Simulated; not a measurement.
# GaNH₂ (triplet): PBE, BLYP, r2SCAN, B97M-V, PBE0, B3LYP over vertical spin and charge gaps, def2-QZVPP, part 2 of 3

Gaussian basis; def2-QZVPP, all electrons in the functionals.

### 13 r2SCAN, charge 0, singlet

Contents of in.yaml:

```yaml
crystal:
  periodic: [false, false, false]
  atoms:
    - {symbol: N, position_ang: [0.000000, 0.000000, 1.625834]}
    - {symbol: Ga, position_ang: [0.000000, 0.000000, -0.297041]}
    - {symbol: H, position_ang: [0.000000, 1.386306, -1.022870]}
    - {symbol: H, position_ang: [0.000000, -1.386306, -1.022870]}
basis:
  gaussian: {orbitals: "def2-QZVPP.json"}
magnetization: {spin_polarized: true, initial_magnetization: 0}
hamiltonian: {xc: {name: r2SCAN}}
```

On the command line:

```sh
$ dft run in.yaml --threads 1 --pin off --events-out ev --progress --plain --max-ram 2393MiB
```

The log of the run (excerpt; [...] marks lines left out):

```text
Functional definition: r2SCAN
  name "r2SCAN"
  cite "Furness, Kaplan, Ning, Perdew & Sun, J. Phys. Chem. Lett. 11, 8208 (2020) doi:10.1021/acs.jpclett.0c02405"
  cite "Furness, Kaplan, Ning, Perdew & Sun, J. Phys. Chem. Lett. 11, 9248 (2020) doi:10.1021/acs.jpclett.0c03077"
  parent r2scan
[...]
812 factors; their error is unknown
[...]
mean field -53897.05649197 eV, -1980.6802933428 hartree, gradient 3.4e-6 eV, S^2 0.986569; 12 other end points of the search recorded, 0 dependent functions left out
reference -53897.05650910 eV, -1980.6802939724 hartree; 20, 20 occupied and 186, 186 virtual orbitals, 812 factors
Total energy: -53897.05650910 eV, -1980.6802939724 hartree
```

Run time: 2.5 min. Hardware: 1 thread of Intel Xeon Platinum 8259CL at 2.50GHz, shared host; peak memory 0.55 GiB.

From the report: ⟨S²⟩ of the determinant 0.987 (pure singlet: 0.00). The determinant of r2SCAN (⟨S²⟩ 0.99) is far from a pure spin state, so its energy mixes those of several spin states; that is harmless only where they are near-degenerate.

From charge 0, triplet: +9.0 kcal/mol.

### 14 r2SCAN, charge 0, quintet

in.yaml, as its differences from that of step 13:

```diff
@@ -9,3 +9,3 @@
   gaussian: {orbitals: "def2-QZVPP.json"}
-magnetization: {spin_polarized: true, initial_magnetization: 0}
+magnetization: {spin_polarized: true, initial_magnetization: 4}
 hamiltonian: {xc: {name: r2SCAN}}
```

The command is unchanged.

The log of the run (excerpt; [...] marks lines left out):

```text
Functional definition: r2SCAN
  name "r2SCAN"
  cite "Furness, Kaplan, Ning, Perdew & Sun, J. Phys. Chem. Lett. 11, 8208 (2020) doi:10.1021/acs.jpclett.0c02405"
  cite "Furness, Kaplan, Ning, Perdew & Sun, J. Phys. Chem. Lett. 11, 9248 (2020) doi:10.1021/acs.jpclett.0c03077"
  parent r2scan
[...]
812 factors; their error is unknown
[...]
mean field -53893.43412604 eV, -1980.5471738505 hartree, gradient 1.8e-5 eV, S^2 6.012332; 7 other end points of the search recorded, 0 dependent functions left out
reference -53893.43414950 eV, -1980.5471747122 hartree; 22, 18 occupied and 184, 188 virtual orbitals, 812 factors
Total energy: -53893.43414950 eV, -1980.5471747122 hartree
```

It took 54 s on 1 thread of Intel Xeon Platinum 8259CL at 2.50GHz, shared host; peak memory 0.48 GiB.

From the report: ⟨S²⟩ of the determinant 6.012 (pure quintet: 6.00).

From charge 0, triplet: +92.5 kcal/mol.

### 15 r2SCAN, charge 1, doublet

in.yaml, as its differences from that of step 14:

```diff
@@ -9,3 +9,4 @@
   gaussian: {orbitals: "def2-QZVPP.json"}
-magnetization: {spin_polarized: true, initial_magnetization: 4}
+total_charge: 1
+magnetization: {spin_polarized: true, initial_magnetization: 1}
 hamiltonian: {xc: {name: r2SCAN}}
```

Launched as before.

The log of the run (excerpt; [...] marks lines left out):

```text
Functional definition: r2SCAN
  name "r2SCAN"
  cite "Furness, Kaplan, Ning, Perdew & Sun, J. Phys. Chem. Lett. 11, 8208 (2020) doi:10.1021/acs.jpclett.0c02405"
  cite "Furness, Kaplan, Ning, Perdew & Sun, J. Phys. Chem. Lett. 11, 9248 (2020) doi:10.1021/acs.jpclett.0c03077"
  parent r2scan
[...]
812 factors; their error is unknown
[...]
mean field -53886.93514693 eV, -1980.3083407733 hartree, gradient 1.8e-5 eV, S^2 1.564058; 9 other end points of the search recorded, 0 dependent functions left out
reference -53886.93516105 eV, -1980.3083412922 hartree; 20, 19 occupied and 186, 187 virtual orbitals, 812 factors
Total energy: -53886.93516105 eV, -1980.3083412922 hartree
```

It took 4.4 min on 1 thread of Intel Xeon Platinum 8259CL at 2.50GHz, shared host; peak memory 0.58 GiB.

From the report: ⟨S²⟩ of the determinant 1.564 (pure doublet: 0.75). The determinant of r2SCAN (⟨S²⟩ 1.56) is far from a pure spin state, so its energy mixes those of several spin states; that is harmless only where they are near-degenerate.

From charge 0, triplet: +242.4 kcal/mol.

### 16 r2SCAN, charge 1, quartet

in.yaml, as its differences from that of step 15:

```diff
@@ -10,3 +10,3 @@
 total_charge: 1
-magnetization: {spin_polarized: true, initial_magnetization: 1}
+magnetization: {spin_polarized: true, initial_magnetization: 3}
 hamiltonian: {xc: {name: r2SCAN}}
```

The command is unchanged.

The log of the run (excerpt; [...] marks lines left out):

```text
Functional definition: r2SCAN
  name "r2SCAN"
  cite "Furness, Kaplan, Ning, Perdew & Sun, J. Phys. Chem. Lett. 11, 8208 (2020) doi:10.1021/acs.jpclett.0c02405"
  cite "Furness, Kaplan, Ning, Perdew & Sun, J. Phys. Chem. Lett. 11, 9248 (2020) doi:10.1021/acs.jpclett.0c03077"
  parent r2scan
[...]
812 factors; their error is unknown
[...]
mean field -53887.55939016 eV, -1980.3312812888 hartree, gradient 2.8e-5 eV, S^2 3.761553; 4 other end points of the search recorded, 0 dependent functions left out
reference -53887.55940476 eV, -1980.3312818253 hartree; 21, 18 occupied and 185, 188 virtual orbitals, 812 factors
Total energy: -53887.55940476 eV, -1980.3312818253 hartree
```

It took 29 s on 1 thread of Intel Xeon Platinum 8259CL at 2.50GHz, shared host; peak memory 0.44 GiB.

From the report: ⟨S²⟩ of the determinant 3.762 (pure quartet: 3.75).

From charge 0, triplet: +228.0 kcal/mol.

### 17 B97M-V, charge 0, triplet

in.yaml, as its differences from that of step 16:

```diff
@@ -9,4 +9,3 @@
   gaussian: {orbitals: "def2-QZVPP.json"}
-total_charge: 1
-magnetization: {spin_polarized: true, initial_magnetization: 3}
-hamiltonian: {xc: {name: r2SCAN}}
+magnetization: {spin_polarized: true, initial_magnetization: 2}
+hamiltonian: {xc: {name: B97M-V}}
```

Same command.

The log of the run (excerpt; [...] marks lines left out):

```text
Functional definition: B97M-V
  name "B97M-V"
  cite "Mardirossian & Head-Gordon, J. Chem. Phys. 142, 074111 (2015) doi:10.1063/1.4907719"
  cite "Becke, J. Chem. Phys. 107, 8554 (1997) doi:10.1063/1.475007"
  cite "Vydrov & Van Voorhis, J. Chem. Phys. 133, 244103 (2010) doi:10.1063/1.3521275"
  # Of w^i u^j: cxij and so on, Table III.
[...]
  gx(w, u) = cx00 + cx01*u + cx02*u^2 + (cx10 + cx11*u)*w
[...]
  gos(w, u) = cos00 + cos01*u + cos03*u^3 + cos10*w + cos32*w^3*u^2
[...]
      + integral(e_c_pw_mod_opposite_spin*gos(b97_w_opposite, b97_u_opposite)) + vv10(b, c)
812 factors; their error is unknown
[...]
mean field -53888.29909778 eV, -1980.3584650425 hartree, gradient 1.8e-5 eV, S^2 2.010981; 1 other end points of the search recorded, 0 dependent functions left out
reference -53888.29916225 eV, -1980.3584674115 hartree; 21, 19 occupied and 185, 187 virtual orbitals, 812 factors
Total energy: -53888.29916225 eV, -1980.3584674115 hartree
```

It took 22 s on 1 thread of Intel Xeon Platinum 8259CL at 2.50GHz, shared host; peak memory 0.34 GiB.

From the report: ⟨S²⟩ of the determinant 2.011 (pure triplet: 2.00).

### 18 B97M-V, charge 0, singlet

in.yaml, as its differences from that of step 17:

```diff
@@ -9,3 +9,3 @@
   gaussian: {orbitals: "def2-QZVPP.json"}
-magnetization: {spin_polarized: true, initial_magnetization: 2}
+magnetization: {spin_polarized: true, initial_magnetization: 0}
 hamiltonian: {xc: {name: B97M-V}}
```

Launched as before.

The log of the run (excerpt; [...] marks lines left out):

```text
Functional definition: B97M-V
  name "B97M-V"
  cite "Mardirossian & Head-Gordon, J. Chem. Phys. 142, 074111 (2015) doi:10.1063/1.4907719"
  cite "Becke, J. Chem. Phys. 107, 8554 (1997) doi:10.1063/1.475007"
  cite "Vydrov & Van Voorhis, J. Chem. Phys. 133, 244103 (2010) doi:10.1063/1.3521275"
  # Of w^i u^j: cxij and so on, Table III.
[...]
  gx(w, u) = cx00 + cx01*u + cx02*u^2 + (cx10 + cx11*u)*w
[...]
  gos(w, u) = cos00 + cos01*u + cos03*u^3 + cos10*w + cos32*w^3*u^2
[...]
      + integral(e_c_pw_mod_opposite_spin*gos(b97_w_opposite, b97_u_opposite)) + vv10(b, c)
812 factors; their error is unknown
[...]
mean field -53887.77750724 eV, -1980.3392969437 hartree, gradient 1.4e-6 eV, S^2 0.964391; 14 other end points of the search recorded, 0 dependent functions left out
reference -53887.77757221 eV, -1980.3392993311 hartree; 20, 20 occupied and 186, 186 virtual orbitals, 812 factors
Total energy: -53887.77757221 eV, -1980.3392993311 hartree
```

Run time: 3 min. Hardware: 1 thread of Intel Xeon Platinum 8259CL at 2.50GHz, shared host; peak memory 0.65 GiB.

From the report: ⟨S²⟩ of the determinant 0.964 (pure singlet: 0.00). The determinant of B97M-V (⟨S²⟩ 0.96) is far from a pure spin state, so its energy mixes those of several spin states; that is harmless only where they are near-degenerate.

From charge 0, triplet: +12.0 kcal/mol.

### 19 B97M-V, charge 0, quintet

in.yaml, as its differences from that of step 18:

```diff
@@ -9,3 +9,3 @@
   gaussian: {orbitals: "def2-QZVPP.json"}
-magnetization: {spin_polarized: true, initial_magnetization: 0}
+magnetization: {spin_polarized: true, initial_magnetization: 4}
 hamiltonian: {xc: {name: B97M-V}}
```

The command is unchanged.

The log of the run (excerpt; [...] marks lines left out):

```text
Functional definition: B97M-V
  name "B97M-V"
  cite "Mardirossian & Head-Gordon, J. Chem. Phys. 142, 074111 (2015) doi:10.1063/1.4907719"
  cite "Becke, J. Chem. Phys. 107, 8554 (1997) doi:10.1063/1.475007"
  cite "Vydrov & Van Voorhis, J. Chem. Phys. 133, 244103 (2010) doi:10.1063/1.3521275"
  # Of w^i u^j: cxij and so on, Table III.
[...]
  gx(w, u) = cx00 + cx01*u + cx02*u^2 + (cx10 + cx11*u)*w
[...]
  gos(w, u) = cos00 + cos01*u + cos03*u^3 + cos10*w + cos32*w^3*u^2
[...]
      + integral(e_c_pw_mod_opposite_spin*gos(b97_w_opposite, b97_u_opposite)) + vv10(b, c)
812 factors; their error is unknown
[...]
mean field -53883.98913795 eV, -1980.2000769402 hartree, gradient 2.0e-5 eV, S^2 6.009740; 7 other end points of the search recorded, 0 dependent functions left out
reference -53883.98921058 eV, -1980.2000796091 hartree; 22, 18 occupied and 184, 188 virtual orbitals, 812 factors
Total energy: -53883.98921058 eV, -1980.2000796091 hartree
```

Wall time 70 s (1 thread of Intel Xeon Platinum 8259CL at 2.50GHz, shared host); peak memory 0.54 GiB.

From the report: ⟨S²⟩ of the determinant 6.010 (pure quintet: 6.00).

From charge 0, triplet: +99.4 kcal/mol.

### 20 B97M-V, charge 1, doublet

in.yaml, as its differences from that of step 19:

```diff
@@ -9,3 +9,4 @@
   gaussian: {orbitals: "def2-QZVPP.json"}
-magnetization: {spin_polarized: true, initial_magnetization: 4}
+total_charge: 1
+magnetization: {spin_polarized: true, initial_magnetization: 1}
 hamiltonian: {xc: {name: B97M-V}}
```

Launched as before.

The log of the run (excerpt; [...] marks lines left out):

```text
Functional definition: B97M-V
  name "B97M-V"
  cite "Mardirossian & Head-Gordon, J. Chem. Phys. 142, 074111 (2015) doi:10.1063/1.4907719"
  cite "Becke, J. Chem. Phys. 107, 8554 (1997) doi:10.1063/1.475007"
  cite "Vydrov & Van Voorhis, J. Chem. Phys. 133, 244103 (2010) doi:10.1063/1.3521275"
  # Of w^i u^j: cxij and so on, Table III.
[...]
  gx(w, u) = cx00 + cx01*u + cx02*u^2 + (cx10 + cx11*u)*w
[...]
  gos(w, u) = cos00 + cos01*u + cos03*u^3 + cos10*w + cos32*w^3*u^2
[...]
      + integral(e_c_pw_mod_opposite_spin*gos(b97_w_opposite, b97_u_opposite)) + vv10(b, c)
812 factors; their error is unknown
[...]
mean field -53877.56902610 eV, -1979.9641421814 hartree, gradient 6.5e-6 eV, S^2 1.384934; 14 other end points of the search recorded, 0 dependent functions left out
reference -53877.56908306 eV, -1979.9641442746 hartree; 20, 19 occupied and 186, 187 virtual orbitals, 812 factors
Total energy: -53877.56908306 eV, -1979.9641442746 hartree
```

Run time: 5.1 min. Hardware: 1 thread of Intel Xeon Platinum 8259CL at 2.50GHz, shared host; peak memory 0.65 GiB.

From the report: ⟨S²⟩ of the determinant 1.385 (pure doublet: 0.75). The determinant of B97M-V (⟨S²⟩ 1.38) is far from a pure spin state, so its energy mixes those of several spin states; that is harmless only where they are near-degenerate.

From charge 0, triplet: +247.4 kcal/mol.

### 21 B97M-V, charge 1, quartet

in.yaml, as its differences from that of step 20:

```diff
@@ -10,3 +10,3 @@
 total_charge: 1
-magnetization: {spin_polarized: true, initial_magnetization: 1}
+magnetization: {spin_polarized: true, initial_magnetization: 3}
 hamiltonian: {xc: {name: B97M-V}}
```

Same command.

The log of the run (excerpt; [...] marks lines left out):

```text
Functional definition: B97M-V
  name "B97M-V"
  cite "Mardirossian & Head-Gordon, J. Chem. Phys. 142, 074111 (2015) doi:10.1063/1.4907719"
  cite "Becke, J. Chem. Phys. 107, 8554 (1997) doi:10.1063/1.475007"
  cite "Vydrov & Van Voorhis, J. Chem. Phys. 133, 244103 (2010) doi:10.1063/1.3521275"
  # Of w^i u^j: cxij and so on, Table III.
[...]
  gx(w, u) = cx00 + cx01*u + cx02*u^2 + (cx10 + cx11*u)*w
[...]
  gos(w, u) = cos00 + cos01*u + cos03*u^3 + cos10*w + cos32*w^3*u^2
[...]
      + integral(e_c_pw_mod_opposite_spin*gos(b97_w_opposite, b97_u_opposite)) + vv10(b, c)
812 factors; their error is unknown
[...]
mean field -53878.31652357 eV, -1979.9916122066 hartree, gradient 2.4e-5 eV, S^2 3.759072; 3 other end points of the search recorded, 0 dependent functions left out
reference -53878.31658198 eV, -1979.9916143531 hartree; 21, 18 occupied and 185, 188 virtual orbitals, 812 factors
Total energy: -53878.31658198 eV, -1979.9916143531 hartree
```

It took 35 s on 1 thread of Intel Xeon Platinum 8259CL at 2.50GHz, shared host; peak memory 0.5 GiB.

From the report: ⟨S²⟩ of the determinant 3.759 (pure quartet: 3.75).

From charge 0, triplet: +230.2 kcal/mol.

### 22 PBE0, charge 0, triplet

in.yaml, as its differences from that of step 21:

```diff
@@ -9,4 +9,4 @@
   gaussian: {orbitals: "def2-QZVPP.json"}
-total_charge: 1
-magnetization: {spin_polarized: true, initial_magnetization: 3}
-hamiltonian: {xc: {name: B97M-V}}
+magnetization: {spin_polarized: true, initial_magnetization: 2}
+hamiltonian: {xc: {name: PBE0}}
+output: {orbitals: {seedname: orbitals}}
```

The command is unchanged.

The log of the run (excerpt; [...] marks lines left out):

```text
Functional definition: PBE0
  name "PBE0"
  cite "Adamo & Barone, J. Chem. Phys. 110, 6158 (1999) doi:10.1063/1.478522"
  cite "Perdew, Burke & Ernzerhof, Phys. Rev. Lett. 77, 3865 (1996) doi:10.1103/PhysRevLett.77.3865"
  parent pbe
[...]
879 factors; their error is unknown
[...]
mean field -53889.85049372 eV, -1980.4154777918 hartree, gradient 2.0e-5 eV, S^2 2.007083; 1 other end points of the search recorded, 0 dependent functions left out
reference -53889.85052741 eV, -1980.4154790297 hartree; 21, 19 occupied and 185, 187 virtual orbitals, 879 factors
Total energy: -53889.85052741 eV, -1980.4154790297 hartree
```

Wall time 16 s (1 thread of Intel Xeon Platinum 8259CL at 2.50GHz, shared host); peak memory 0.45 GiB.

From the report: ⟨S²⟩ of the determinant 2.007 (pure triplet: 2.00).

[end of part 2 of 3]
